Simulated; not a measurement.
# CH₅InSe: a spread of methods and bases, part 2 of 2

Gaussian basis; the settings change from run to run. The steps go on from the part before.

## 9. LC-wPBE/def2-TZVP

Set apart from the defaults: multiplicity 3, restricted open-shell orbitals, atoms shaken by 0.03 Å.

in.yaml reads:

```yaml
crystal:
  periodic: [false, false, false]
  atoms:
    - {symbol: C, position_ang: [-1.322342, -0.005545, -0.027187]}
    - {symbol: In, position_ang: [0.645430, 0.770242, 0.266991]}
    - {symbol: Se, position_ang: [2.603485, -0.822701, -0.161548]}
    - {symbol: H, position_ang: [-2.077289, 0.798401, 0.000731]}
    - {symbol: H, position_ang: [-1.310249, -0.457709, -1.037863]}
    - {symbol: H, position_ang: [-1.493590, -0.794664, 0.698693]}
    - {symbol: H, position_ang: [1.161603, 2.330796, 0.889744]}
    - {symbol: H, position_ang: [1.770255, -1.901121, -0.537587]}
basis:
  gaussian: {orbitals: def2-TZVP}
magnetization: {spin_polarized: false, initial_magnetization: 2}
hamiltonian: {xc: {name: LC-wPBE}}
output: {forces: true}
```

Started as:

```console
$ dft run in.yaml --threads 4 --pin off --events-out ev --progress --plain --max-ram 10444MiB
```

Standard output:

```text
Functional definition: LC-wPBE
  name "LC-wPBE"
  cite "Vydrov & Scuseria, J. Chem. Phys. 125, 234109 (2006) doi:10.1063/1.2409292"
  cite "Heyd & Scuseria, J. Chem. Phys. 120, 7274 (2004) doi:10.1063/1.1668634"
  cite "Ernzerhof & Perdew, J. Chem. Phys. 109, 3313 (1998) doi:10.1063/1.476928"
  cite "Perdew, Burke & Ernzerhof, Phys. Rev. Lett. 77, 3865 (1996) doi:10.1103/PhysRevLett.77.3865"
  parent pbe
  parameter omega = 0.4/bohr
  exchange = pbe_x_sr(omega) + exact_x_lr(omega)
  correlation = pbe_c
1175 factors; their error is unknown
390 factors; integrals over basis functions are off by at most 3.7e-5 eV
mean field evaluation 1: about -71623.7366 eV, gradient 4.5e1 eV
mean field evaluation 2: about -71615.7423 eV, gradient 6.3e1 eV
mean field evaluation 4: about -71629.5456 eV, gradient 6.7e0 eV
mean field evaluation 8: about -71630.1540 eV, gradient 5.5e-1 eV
mean field evaluation 16: about -71630.1299 eV, gradient 2.9e-2 eV
mean field evaluation 32: about -71630.1301 eV, gradient 4.8e-5 eV
mean field -71630.13006916 eV, -2632.3587273956 hartree, gradient 1.9e-5 eV, S^2 2.000000; 5 other end points of the search recorded, 0 dependent functions left out
the calculation of the forces begins
reference -71630.13006917 eV, -2632.3587273960 hartree; 34, 32 occupied and 125, 127 virtual orbitals, 1175 factors
Total energy: -71630.13006917 eV, -2632.3587273960 hartree
Atom 0 at    -1.322342    -0.005545    -0.027187 Å, force     0.375312    -0.562880    -0.496591 eV/Å
Atom 1 at     0.645430     0.770242     0.266991 Å, force    -1.256142     2.698992    -0.447713 eV/Å
Atom 2 at     2.603485    -0.822701    -0.161548 Å, force     1.829514    -0.054835     0.376987 eV/Å
Atom 3 at    -2.077289     0.798401     0.000731 Å, force     0.434709    -0.426696     0.180996 eV/Å
Atom 4 at    -1.310249    -0.457709    -1.037863 Å, force    -0.214041     0.258923     0.550431 eV/Å
Atom 5 at    -1.493590    -0.794664     0.698693 Å, force    -0.538860     0.041640     0.066681 eV/Å
Atom 6 at     1.161603     2.330796     0.889744 Å, force     0.078854    -0.925735     0.143777 eV/Å
Atom 7 at     1.770255    -1.901121    -0.537587 Å, force    -0.709345    -1.029410    -0.374569 eV/Å
Dipole moment:     0.474841    -0.897966    -0.053547 e Å
```

Wall time 12 s (4 threads of Arm Neoverse V1, shared host); peak memory 0.54 GiB.

Largest force 3.010 eV/Å, dipole 4.89 D.

## 10. r2SCANh/def2-mTZVPP

This run has coordinates scaled by 1.12.

in.yaml reads:

```yaml
crystal:
  periodic: [false, false, false]
  atoms:
    - {symbol: C, position_ang: [-1.439574, -0.008788, -0.063915]}
    - {symbol: In, position_ang: [0.753080, 0.880702, 0.336846]}
    - {symbol: Se, position_ang: [2.909390, -0.861032, -0.189655]}
    - {symbol: H, position_ang: [-2.294043, 0.860040, 0.001488]}
    - {symbol: H, position_ang: [-1.472968, -0.529310, -1.168381]}
    - {symbol: H, position_ang: [-1.679006, -0.867612, 0.772499]}
    - {symbol: H, position_ang: [1.310347, 2.607199, 0.975156]}
    - {symbol: H, position_ang: [1.912773, -2.081198, -0.664049]}
basis:
  gaussian: {orbitals: def2-mTZVPP}
hamiltonian: {xc: {name: r2SCANh}}
output: {forces: true}
```

Launched as before.

Standard output:

```text
Functional definition: r2SCANh
  name "r2SCANh"
  cite "Bursch, Neugebauer, Ehlert & Grimme, J. Chem. Phys. 156, 134105 (2022) doi:10.1063/5.0086040"
  cite "Furness, Kaplan, Ning, Perdew & Sun, J. Phys. Chem. Lett. 11, 8208 (2020) doi:10.1021/acs.jpclett.0c02405"
  cite "Furness, Kaplan, Ning, Perdew & Sun, J. Phys. Chem. Lett. 11, 9248 (2020) doi:10.1021/acs.jpclett.0c03077"
  parent r2scan
  parameter a = 0.1
  parameter k0 = 0.174
  parameter k1 = 0.065
  parameter a1 = 4.9479
  exchange = (1 - a)*r2scan_x(k0 = k0, k1 = k1, a1 = a1) + a*exact_x
  correlation = r2scan_c
1177 factors; integrals over basis functions are off by at most 1.2e-3 eV
mean field evaluation 1: about -71635.9064 eV, gradient 4.7e1 eV
mean field evaluation 2: about -71624.9291 eV, gradient 6.9e1 eV
mean field evaluation 4: about -71641.5768 eV, gradient 4.7e0 eV
mean field evaluation 8: about -71641.6757 eV, gradient 4.4e-1 eV
mean field evaluation 16: about -71641.6764 eV, gradient 3.5e-5 eV
mean field -71641.67636916 eV, -2632.7830460942 hartree, gradient 3.5e-5 eV, S^2 0.000000; 0 other end points of the search recorded, 0 dependent functions left out
the calculation of the forces begins
reference -71641.67638613 eV, -2632.7830467179 hartree; 33, 33 occupied and 83, 83 virtual orbitals, 1177 factors
Total energy: -71641.67638613 eV, -2632.7830467179 hartree
Atom 0 at    -1.439574    -0.008788    -0.063915 Å, force    -1.260138    -0.679754    -0.223409 eV/Å
Atom 1 at     0.753080     0.880702     0.336846 Å, force    -0.017445    -0.287753    -0.101214 eV/Å
Atom 2 at     2.909390    -0.861032    -0.189655 Å, force    -2.791046    -0.882099    -0.429847 eV/Å
Atom 3 at    -2.294043     0.860040     0.001488 Å, force     2.266607    -2.211739    -0.159811 eV/Å
Atom 4 at    -1.472968    -0.529310    -1.168381 Å, force     0.133216     1.375200     2.863651 eV/Å
Atom 5 at    -1.679006    -0.867612     0.772499 Å, force     0.657460     2.237552    -2.148165 eV/Å
Atom 6 at     1.310347     2.607199     0.975156 Å, force    -0.500388    -1.513253    -0.560089 eV/Å
Atom 7 at     1.912773    -2.081198    -0.664049 Å, force     1.511734     1.961846     0.758886 eV/Å
Dipole moment:    -0.567193     0.171515     0.038153 e Å
```

It took 3.2 s on 4 threads of Arm Neoverse V1, shared host; peak memory 0.28 GiB.

Largest force 3.180 eV/Å, dipole 2.85 D.

## 11. All runs side by side

```
                 level  charge  multiplicity  geometry  functions  energy (eV)     time
    LC-wPBE/def2-mTZVP       0             1   relaxed        106   -71634.118    1.2 s
          MP2/def2-SVP       0             1    scaled         97   -71564.240    4.5 s
          HF/def2-TZVP       0             1    shaken        159   -71560.290    0.8 s
    B3LYP/x2c-TZVPPall       0             1   relaxed        209  -227275.972    4.9 s
rPW86-PBE/ANO-RCC-VTZP       0             1   relaxed        211  -227328.511  1.8 min
  r2SCAN50/def2-mTZVPP       1             2   relaxed        116   -71632.733      9 s
       PBE0/def2-TZVPD      -1             2   relaxed        195   -72232.505     28 s
     LC-wPBE/def2-TZVP       0             3    shaken        159   -71630.130     12 s
   r2SCANh/def2-mTZVPP       0             1    scaled        116   -71641.676    3.2 s
```

## 12. Results

What follows sums up all 2 parts.

| quantity | value |
| --- | --- |
| runs | 9 |
| quickest | HF/def2-TZVP, 0.8 s |
| slowest | rPW86-PBE/ANO-RCC-VTZP, 1.8 min |
| spread of total energies, same state and geometry | 155694.4 eV |
| dipole, same state and geometry | 2.06 to 2.48 D |

What this shows: Run time spans a factor of 135, from HF/def2-TZVP to rPW86-PBE/ANO-RCC-VTZP. The jobs differ in tasks and options as well as level. The totals spread over 155694 eV; they can't be compared across methods or bases. Some of these runs are scalar-relativistic and others not, which shifts the totals of all-electron atoms past neon by several eV an atom and more; core potentials, where a basis has them, take the core out of the total altogether. At the PBE0-D4/def2-TZVP geometry and in the same state, the sound runs without point charges leave forces up to 0.38 eV/Å (LC-wPBE/def2-mTZVP), against 14.5 eV/Å where the atoms were moved.
